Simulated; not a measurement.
# CH8ClNSi (built from SMILES C[SiH2]N.Cl): a barrier at many levels of theory, part 2 of 4

Gaussian basis. The steps go on from the part before.

**8. B3LYP-D4/def2-TZVPP**

The inputs:

r/in.yaml

```yaml
crystal:
  periodic: [false, false, false]
  atoms:
    - {symbol: Si, position_ang: [-0.349985, -0.767553, -0.542719]}
    - {symbol: N, position_ang: [0.436690, -0.821189, 1.031896]}
    - {symbol: H, position_ang: [0.096883, -1.885809, -1.422091]}
    - {symbol: H, position_ang: [-1.796405, -0.943855, -0.260529]}
    - {symbol: C, position_ang: [0.033159, 0.869455, -1.329556]}
    - {symbol: H, position_ang: [-0.006845, 0.571176, 1.865715]}
    - {symbol: Cl, position_ang: [-0.359689, 1.716125, 2.488993]}
    - {symbol: H, position_ang: [1.448420, -0.776770, 1.021531]}
    - {symbol: H, position_ang: [0.159783, -1.587208, 1.633189]}
    - {symbol: H, position_ang: [1.106681, 0.981491, -1.502636]}
    - {symbol: H, position_ang: [-0.298670, 1.688812, -0.688203]}
    - {symbol: H, position_ang: [-0.470023, 0.955227, -2.295689]}
basis:
  gaussian: {orbitals: def2-TZVPP}
hamiltonian: {xc: {name: B3LYP}, dispersion: d4}
```

ts/in.yaml

```yaml
crystal:
  periodic: [false, false, false]
  atoms:
    - {symbol: Si, position_ang: [-0.543550, -0.417120, -0.261521]}
    - {symbol: N, position_ang: [0.626582, -0.885539, 1.144311]}
    - {symbol: H, position_ang: [-0.202572, -1.648699, -1.064320]}
    - {symbol: H, position_ang: [-1.940255, -0.640910, 0.145951]}
    - {symbol: C, position_ang: [0.011730, 1.005217, -1.317344]}
    - {symbol: H, position_ang: [0.436467, -0.081674, 1.802792]}
    - {symbol: Cl, position_ang: [-0.768868, 1.459319, 1.678743]}
    - {symbol: H, position_ang: [1.599937, -0.917964, 0.855880]}
    - {symbol: H, position_ang: [0.384017, -1.777502, 1.566456]}
    - {symbol: H, position_ang: [0.983229, 1.369598, -0.974266]}
    - {symbol: H, position_ang: [-0.685121, 1.835473, -1.214342]}
    - {symbol: H, position_ang: [0.098403, 0.699701, -2.362440]}
basis:
  gaussian: {orbitals: def2-TZVPP}
hamiltonian: {xc: {name: B3LYP}, dispersion: d4}
```

p/in.yaml

```yaml
crystal:
  periodic: [false, false, false]
  atoms:
    - {symbol: Si, position_ang: [-0.580439, -0.306570, -0.183572]}
    - {symbol: N, position_ang: [0.697445, -0.871238, 1.190751]}
    - {symbol: H, position_ang: [-0.049090, -1.509323, -0.967097]}
    - {symbol: H, position_ang: [-1.993534, -0.742596, -0.082698]}
    - {symbol: C, position_ang: [-0.018227, 1.073911, -1.306524]}
    - {symbol: H, position_ang: [0.977375, -0.047765, 1.721873]}
    - {symbol: Cl, position_ang: [-1.070069, 1.201021, 1.565766]}
    - {symbol: H, position_ang: [1.487782, -1.378128, 0.802351]}
    - {symbol: H, position_ang: [0.205689, -1.478621, 1.841692]}
    - {symbol: H, position_ang: [1.002136, 1.369442, -1.041944]}
    - {symbol: H, position_ang: [-0.650190, 1.954052, -1.195596]}
    - {symbol: H, position_ang: [-0.008877, 0.735715, -2.345102]}
basis:
  gaussian: {orbitals: def2-TZVPP}
hamiltonian: {xc: {name: B3LYP}, dispersion: d4}
```

One command serves all of them, each in its own folder.

Launch:

```bash
$ dft run in.yaml --threads 4 --pin off --events-out ev --progress --plain --max-ram 9574MiB
```

Log of r (excerpt; [...] marks lines left out):

```text
Functional definition: B3LYP
  name "B3LYP"
  cite "Stephens, Devlin, Chabalowski & Frisch, J. Phys. Chem. 98, 11623 (1994) doi:10.1021/j100096a001"
  cite "Becke, Phys. Rev. A 38, 3098 (1988) doi:10.1103/PhysRevA.38.3098"
  cite "Lee, Yang & Parr, Phys. Rev. B 37, 785 (1988) doi:10.1103/PhysRevB.37.785"
  cite "Vosko, Wilk & Nusair, Can. J. Phys. 58, 1200 (1980) doi:10.1139/p80-159"
[...]
1411 factors; their error is unknown
[...]
mean field -23062.31580924 eV, -847.5244737905 hartree, gradient 2.5e-5 eV, S^2 0.000000; 0 other end points of the search recorded, 0 dependent functions left out
reference -23062.31610392 eV, -847.5244846197 hartree; 26, 26 occupied and 232, 232 virtual orbitals, 1411 factors
Total energy: -23062.68566603 eV, -847.5380657769 hartree
```

Output in ts (excerpt; [...] marks lines left out):

```text
[... 6 set-up lines as earlier in the session ...]
[...]
1411 factors; their error is unknown
[...]
mean field -23061.90549147 eV, -847.5093948904 hartree, gradient 4.5e-5 eV, S^2 0.000000; 0 other end points of the search recorded, 0 dependent functions left out
reference -23061.90577238 eV, -847.5094052137 hartree; 26, 26 occupied and 232, 232 virtual orbitals, 1411 factors
Total energy: -23062.31705714 eV, -847.5245196501 hartree
```

Log of p (excerpt; [...] marks lines left out):

```text
[... 6 set-up lines as earlier in the session ...]
[...]
1411 factors; their error is unknown
[...]
mean field -23061.89744573 eV, -847.5090992150 hartree, gradient 5.3e-5 eV, S^2 0.000000; 0 other end points of the search recorded, 0 dependent functions left out
reference -23061.89772488 eV, -847.5091094737 hartree; 26, 26 occupied and 232, 232 virtual orbitals, 1411 factors
Total energy: -23062.31349334 eV, -847.5243886825 hartree
```

Wall times: 1.7 s (r), 2.2 s (ts), 2.3 s (p) on 4 threads of Intel Xeon 6975P-C, shared host.

Barrier 0.369 eV; end less start +0.372 eV.

**9. r2SCAN0-D4/def2-TZVPP**

Each input of step 8 (r, ts, p) changes in the same lines:

```diff
-hamiltonian: {xc: {name: B3LYP}, dispersion: d4}
+hamiltonian: {xc: {name: r2SCAN0}, dispersion: d4}
```

One command serves all of them, each in its own folder.

Launch:

```bash
$ dft run in.yaml --threads 4 --pin off --events-out ev --progress --plain --max-ram 9574MiB
```

r printed (excerpt; [...] marks lines left out):

```text
Functional definition: r2SCAN0
  name "r2SCAN0"
  cite "Bursch, Neugebauer, Ehlert & Grimme, J. Chem. Phys. 156, 134105 (2022) doi:10.1063/5.0086040"
[... 3 set-up lines as earlier in the session ...]
[...]
1423 factors; their error is unknown
[...]
mean field -23057.43160666 eV, -847.3449826564 hartree, gradient 2.1e-5 eV, S^2 0.000000; 0 other end points of the search recorded, 0 dependent functions left out
reference -23057.43161687 eV, -847.3449830314 hartree; 26, 26 occupied and 232, 232 virtual orbitals, 1423 factors
Total energy: -23057.50228208 eV, -847.3475799301 hartree
```

ts printed (excerpt; [...] marks lines left out):

```text
[... 6 set-up lines as earlier in the session ...]
[...]
1423 factors; their error is unknown
[...]
mean field -23057.13088089 eV, -847.3339311881 hartree, gradient 3.9e-5 eV, S^2 0.000000; 0 other end points of the search recorded, 0 dependent functions left out
reference -23057.13089069 eV, -847.3339315483 hartree; 26, 26 occupied and 232, 232 virtual orbitals, 1423 factors
Total energy: -23057.20447321 eV, -847.3366356561 hartree
```

Log of p (excerpt; [...] marks lines left out):

```text
[... 6 set-up lines as earlier in the session ...]
[...]
1423 factors; their error is unknown
[...]
mean field -23057.16567681 eV, -847.3352099145 hartree, gradient 2.9e-5 eV, S^2 0.000000; 0 other end points of the search recorded, 0 dependent functions left out
reference -23057.16568659 eV, -847.3352102738 hartree; 26, 26 occupied and 232, 232 virtual orbitals, 1423 factors
Total energy: -23057.23992129 eV, -847.3379383487 hartree
```

They took 2.9 s (r), 2.9 s (ts), 3 s (p) on 4 threads of Intel Xeon 6975P-C, shared host; peak memory 0.56 GiB.

Barrier 0.298 eV; end less start +0.262 eV.

**10. BHLYP-D4/def2-TZVPP**

Each input of step 9 (r, ts, p) changes in the same lines:

```diff
-hamiltonian: {xc: {name: r2SCAN0}, dispersion: d4}
+hamiltonian: {xc: {name: BHLYP}, dispersion: d4}
```

The same command starts each run, in its folder.

Launch:

```bash
$ dft run in.yaml --threads 4 --pin off --events-out ev --progress --plain --max-ram 9574MiB
```

Log of r (excerpt; [...] marks lines left out):

```text
Functional definition: BHLYP
  name "BHLYP"
  cite "Becke, J. Chem. Phys. 98, 1372 (1993) doi:10.1063/1.464304"
[... 2 set-up lines as earlier in the session ...]
[...]
1516 factors; their error is unknown
[...]
mean field -23059.34083131 eV, -847.4151453681 hartree, gradient 2.7e-5 eV, S^2 0.000000; 0 other end points of the search recorded, 0 dependent functions left out
reference -23059.34103183 eV, -847.4151527369 hartree; 26, 26 occupied and 232, 232 virtual orbitals, 1516 factors
Total energy: -23059.61695487 eV, -847.4252927218 hartree
```

Log of ts (excerpt; [...] marks lines left out):

```text
[... 5 set-up lines as earlier in the session ...]
[...]
1516 factors; their error is unknown
[...]
mean field -23058.96269916 eV, -847.4012492678 hartree, gradient 6.0e-5 eV, S^2 0.000000; 0 other end points of the search recorded, 0 dependent functions left out
reference -23058.96288824 eV, -847.4012562165 hartree; 26, 26 occupied and 232, 232 virtual orbitals, 1516 factors
Total energy: -23059.27366325 eV, -847.4126769874 hartree
```

Output in p (excerpt; [...] marks lines left out):

```text
[... 5 set-up lines as earlier in the session ...]
[...]
1516 factors; their error is unknown
[...]
mean field -23058.97088404 eV, -847.4015500567 hartree, gradient 6.6e-5 eV, S^2 0.000000; 0 other end points of the search recorded, 0 dependent functions left out
reference -23058.97107222 eV, -847.4015569721 hartree; 26, 26 occupied and 232, 232 virtual orbitals, 1516 factors
Total energy: -23059.28578740 eV, -847.4131225416 hartree
```

They took 1.6 s (r), 1.9 s (ts), 2.2 s (p) on 4 threads of Intel Xeon 6975P-C, shared host; peak memory 0.54 GiB.

This gives 0.343 eV for the barrier and +0.331 eV for the step.

**11. CAM-B3LYP-D4/def2-TZVPP**

Each input of step 10 (r, ts, p) changes in the same lines:

```diff
-hamiltonian: {xc: {name: BHLYP}, dispersion: d4}
+hamiltonian: {xc: {name: CAM-B3LYP}, dispersion: d4}
```

Each run has its own folder and the same command.

Launch:

```bash
$ dft run in.yaml --threads 4 --pin off --events-out ev --progress --plain --max-ram 9574MiB
```

Output in r (excerpt; [...] marks lines left out):

```text
Functional definition: CAM-B3LYP
  name "CAM-B3LYP"
  cite "Yanai, Tew & Handy, Chem. Phys. Lett. 393, 51 (2004) doi:10.1016/j.cplett.2004.06.011"
  cite "Iikura, Tsuneda, Yanai & Hirao, J. Chem. Phys. 115, 3540 (2001) doi:10.1063/1.1383587"
[... 2 set-up lines as earlier in the session ...]
[...]
  # Exact exchange under (alpha + beta erf(omega r))/r, Becke's under what is left of 1/r.
[...]
1411 factors; their error is unknown
353 factors; integrals over basis functions are off by at most 1.4e-5 eV
[...]
mean field -23060.23820889 eV, -847.4481233860 hartree, gradient 6.4e-5 eV, S^2 0.000000; 0 other end points of the search recorded, 0 dependent functions left out
reference -23060.23835270 eV, -847.4481286708 hartree; 26, 26 occupied and 232, 232 virtual orbitals, 1411 factors
Total energy: -23060.43975870 eV, -847.4555302046 hartree
```

ts printed (excerpt; [...] marks lines left out):

```text
[... 6 set-up lines as earlier in the session ...]
[...]
  # Exact exchange under (alpha + beta erf(omega r))/r, Becke's under what is left of 1/r.
[...]
1411 factors; their error is unknown
353 factors; integrals over basis functions are off by at most 1.2e-5 eV
[...]
mean field -23059.84443728 eV, -847.4336525461 hartree, gradient 9.0e-5 eV, S^2 0.000000; 0 other end points of the search recorded, 0 dependent functions left out
reference -23059.84457416 eV, -847.4336575764 hartree; 26, 26 occupied and 232, 232 virtual orbitals, 1411 factors
Total energy: -23060.06284681 eV, -847.4416789483 hartree
```

Output in p (excerpt; [...] marks lines left out):

```text
[... 6 set-up lines as earlier in the session ...]
[...]
  # Exact exchange under (alpha + beta erf(omega r))/r, Becke's under what is left of 1/r.
[...]
1411 factors; their error is unknown
353 factors; integrals over basis functions are off by at most 1.1e-5 eV
[...]
mean field -23059.84200866 eV, -847.4335632958 hartree, gradient 8.6e-5 eV, S^2 0.000000; 0 other end points of the search recorded, 0 dependent functions left out
reference -23059.84214466 eV, -847.4335682937 hartree; 26, 26 occupied and 232, 232 virtual orbitals, 1411 factors
Total energy: -23060.06252705 eV, -847.4416671974 hartree
```

Wall times: 2.5 s (r), 2.5 s (ts), 2.5 s (p) on 4 threads of Intel Xeon 6975P-C, shared host; peak memory 0.61 GiB.

At this level: barrier 0.377 eV, step energy +0.377 eV.

**12. wB97X-V/def2-TZVPP**

Each input of step 11 (r, ts, p) changes in the same lines:

```diff
-hamiltonian: {xc: {name: CAM-B3LYP}, dispersion: d4}
+hamiltonian: {xc: {name: wB97X-V}}
```

Each run has its own folder and the same command.

Launch:

```bash
$ dft run in.yaml --threads 4 --pin off --events-out ev --progress --plain --max-ram 9574MiB
```

Log of r (excerpt; [...] marks lines left out):

```text
Functional definition: wB97X-V
  name "wB97X-V"
  cite "Mardirossian & Head-Gordon, Phys. Chem. Chem. Phys. 16, 9904 (2014) doi:10.1039/C3CP54374A"
[... 2 set-up lines as earlier in the session ...]
[...]
      + integral(e_c_pw_opposite_spin*poly(b97_u_opposite, cos0, cos1)) + vv10(b, c)
1408 factors; their error is unknown
328 factors; integrals over basis functions are off by at most 3.3e-5 eV
[...]
mean field -23057.10690599 eV, -847.3330501266 hartree, gradient 2.6e-5 eV, S^2 0.000000; 0 other end points of the search recorded, 0 dependent functions left out
reference -23057.10690383 eV, -847.3330500473 hartree; 26, 26 occupied and 232, 232 virtual orbitals, 1408 factors
Total energy: -23057.10690383 eV, -847.3330500473 hartree
```

ts printed (excerpt; [...] marks lines left out):

```text
[... 5 set-up lines as earlier in the session ...]
[...]
      + integral(e_c_pw_opposite_spin*poly(b97_u_opposite, cos0, cos1)) + vv10(b, c)
1408 factors; their error is unknown
328 factors; integrals over basis functions are off by at most 2.3e-5 eV
[...]
mean field -23056.77909785 eV, -847.3210033999 hartree, gradient 4.1e-5 eV, S^2 0.000000; 0 other end points of the search recorded, 0 dependent functions left out
reference -23056.77909580 eV, -847.3210033245 hartree; 26, 26 occupied and 232, 232 virtual orbitals, 1408 factors
Total energy: -23056.77909580 eV, -847.3210033245 hartree
```

Output in p (excerpt; [...] marks lines left out):

```text
[... 5 set-up lines as earlier in the session ...]
[...]
      + integral(e_c_pw_opposite_spin*poly(b97_u_opposite, cos0, cos1)) + vv10(b, c)
1408 factors; their error is unknown
328 factors; integrals over basis functions are off by at most 2.3e-5 eV
[...]
mean field -23056.82142811 eV, -847.3225590083 hartree, gradient 1.4e-5 eV, S^2 0.000000; 0 other end points of the search recorded, 0 dependent functions left out
reference -23056.82142603 eV, -847.3225589319 hartree; 26, 26 occupied and 232, 232 virtual orbitals, 1408 factors
Total energy: -23056.82142603 eV, -847.3225589319 hartree
```

They took 4.6 s (r), 5.5 s (ts), 5.5 s (p) on 4 threads of Intel Xeon 6975P-C, shared host; peak memory 0.67 GiB.

Barrier 0.328 eV; end less start +0.285 eV.

**13. wB97M-V/def2-TZVPP**

The same edit goes into each in.yaml of step 12 (r, ts, p):

```diff
-hamiltonian: {xc: {name: wB97X-V}}
+hamiltonian: {xc: {name: wB97M-V}}
```

Each run has its own folder and the same command.

Launch:

```bash
$ dft run in.yaml --threads 4 --pin off --events-out ev --progress --plain --max-ram 9574MiB
```

r printed (excerpt; [...] marks lines left out):

```text
Functional definition: wB97M-V
  name "wB97M-V"
  cite "Mardirossian & Head-Gordon, J. Chem. Phys. 144, 214110 (2016) doi:10.1063/1.4952647"
[... 2 set-up lines as earlier in the session ...]
  # Of w^i u^j: cxij and so on, Table III.
[...]
  gx(w, u) = 1 - cx + cx01*u + cx10*w
[...]
      + integral(e_c_pw_mod_opposite_spin*gos(b97_w_opposite, b97_u_opposite)) + vv10(b, c)
1408 factors; their error is unknown
328 factors; integrals over basis functions are off by at most 3.3e-5 eV
[...]
mean field -23058.10174971 eV, -847.3696099592 hartree, gradient 2.1e-5 eV, S^2 0.000000; 0 other end points of the search recorded, 0 dependent functions left out
reference -23058.10180191 eV, -847.3696118773 hartree; 26, 26 occupied and 232, 232 virtual orbitals, 1408 factors
Total energy: -23058.10180191 eV, -847.3696118773 hartree
```

Output in ts (excerpt; [...] marks lines left out):

```text
[... 5 set-up lines as earlier in the session ...]
  # Of w^i u^j: cxij and so on, Table III.
[...]
  gx(w, u) = 1 - cx + cx01*u + cx10*w
[...]
      + integral(e_c_pw_mod_opposite_spin*gos(b97_w_opposite, b97_u_opposite)) + vv10(b, c)
1408 factors; their error is unknown
328 factors; integrals over basis functions are off by at most 2.3e-5 eV
[...]
mean field -23057.82553460 eV, -847.3594592409 hartree, gradient 4.0e-5 eV, S^2 0.000000; 0 other end points of the search recorded, 0 dependent functions left out
reference -23057.82558437 eV, -847.3594610701 hartree; 26, 26 occupied and 232, 232 virtual orbitals, 1408 factors
Total energy: -23057.82558437 eV, -847.3594610701 hartree
```

p printed (excerpt; [...] marks lines left out):

```text
[... 5 set-up lines as earlier in the session ...]
  # Of w^i u^j: cxij and so on, Table III.
[...]
  gx(w, u) = 1 - cx + cx01*u + cx10*w
[...]
      + integral(e_c_pw_mod_opposite_spin*gos(b97_w_opposite, b97_u_opposite)) + vv10(b, c)
1408 factors; their error is unknown
328 factors; integrals over basis functions are off by at most 2.3e-5 eV
[...]
mean field -23057.86706388 eV, -847.3609854140 hartree, gradient 3.9e-5 eV, S^2 0.000000; 0 other end points of the search recorded, 0 dependent functions left out
reference -23057.86711429 eV, -847.3609872664 hartree; 26, 26 occupied and 232, 232 virtual orbitals, 1408 factors
Total energy: -23057.86711429 eV, -847.3609872664 hartree
```

Wall times: 4.5 s (r), 6 s (ts), 5.5 s (p) on 4 threads of Intel Xeon 6975P-C, shared host; peak memory 0.69 GiB.

Barrier 0.276 eV; end less start +0.235 eV.

**14. B2PLYP/def2-TZVPP**

Each input of step 13 (r, ts, p) changes in the same lines:

```diff
-hamiltonian: {xc: {name: wB97M-V}}
+hamiltonian: {xc: {name: B2PLYP}}
```

One command serves all of them, each in its own folder.

Launch:

```bash
$ dft run in.yaml --threads 4 --pin off --events-out ev --progress --plain --max-ram 9574MiB
```

r printed (excerpt; [...] marks lines left out):

```text
Functional definition: B2PLYP
  name "B2PLYP"
  cite "Grimme, J. Chem. Phys. 124, 034108 (2006) doi:10.1063/1.2148954"
[... 2 set-up lines as earlier in the session ...]
[...]
1466 factors; integrals over basis functions are off by at most 1.1e-3 eV
[...]
mean field -23045.20936306 eV, -846.8958234886 hartree, gradient 3.8e-6 eV, S^2 0.000000; 0 other end points of the search recorded, 0 dependent functions left out
12 core orbitals not correlated: weight in the atoms' cores, before any rotation towards them, 1.000 or more for the frozen orbitals, at most 0.000 for the correlated occupied ones
reference -23045.20955055 eV, -846.8958303785 hartree; 14, 14 occupied and 232, 232 virtual orbitals, 1466 factors
second order -24.43876070 eV of doubles, -0.00000000 eV of singles
Total energy: -23051.80801594 eV, -847.1383195090 hartree
```

Log of ts (excerpt; [...] marks lines left out):

```text
[... 5 set-up lines as earlier in the session ...]
[...]
1463 factors; integrals over basis functions are off by at most 1.0e-3 eV
[...]
mean field -23044.79844708 eV, -846.8807226049 hartree, gradient 7.7e-6 eV, S^2 0.000000; 0 other end points of the search recorded, 0 dependent functions left out
12 core orbitals not correlated: weight in the atoms' cores, before any rotation towards them, 1.000 or more for the frozen orbitals, at most 0.000 for the correlated occupied ones
reference -23044.79862391 eV, -846.8807291032 hartree; 14, 14 occupied and 232, 232 virtual orbitals, 1463 factors
second order -24.52730055 eV of doubles, -0.00000000 eV of singles
Total energy: -23051.42099506 eV, -847.1240967542 hartree
```

p printed (excerpt; [...] marks lines left out):

```text
[... 5 set-up lines as earlier in the session ...]
[...]
1463 factors; integrals over basis functions are off by at most 1.1e-3 eV
[...]
mean field -23044.80475337 eV, -846.8809543568 hartree, gradient 7.1e-6 eV, S^2 0.000000; 0 other end points of the search recorded, 0 dependent functions left out
12 core orbitals not correlated: weight in the atoms' cores, before any rotation towards them, 1.000 or more for the frozen orbitals, at most 0.000 for the correlated occupied ones
reference -23044.80492943 eV, -846.8809608267 hartree; 14, 14 occupied and 232, 232 virtual orbitals, 1463 factors
second order -24.56218416 eV of doubles, -0.00000000 eV of singles
Total energy: -23051.43671915 eV, -847.1246746038 hartree
```

Wall times: 3.5 s (r), 4.2 s (ts), 4.1 s (p) on 4 threads of Intel Xeon 6975P-C, shared host; peak memory 0.66 GiB.

At this level: barrier 0.387 eV, step energy +0.371 eV.

[end of part 2 of 4]
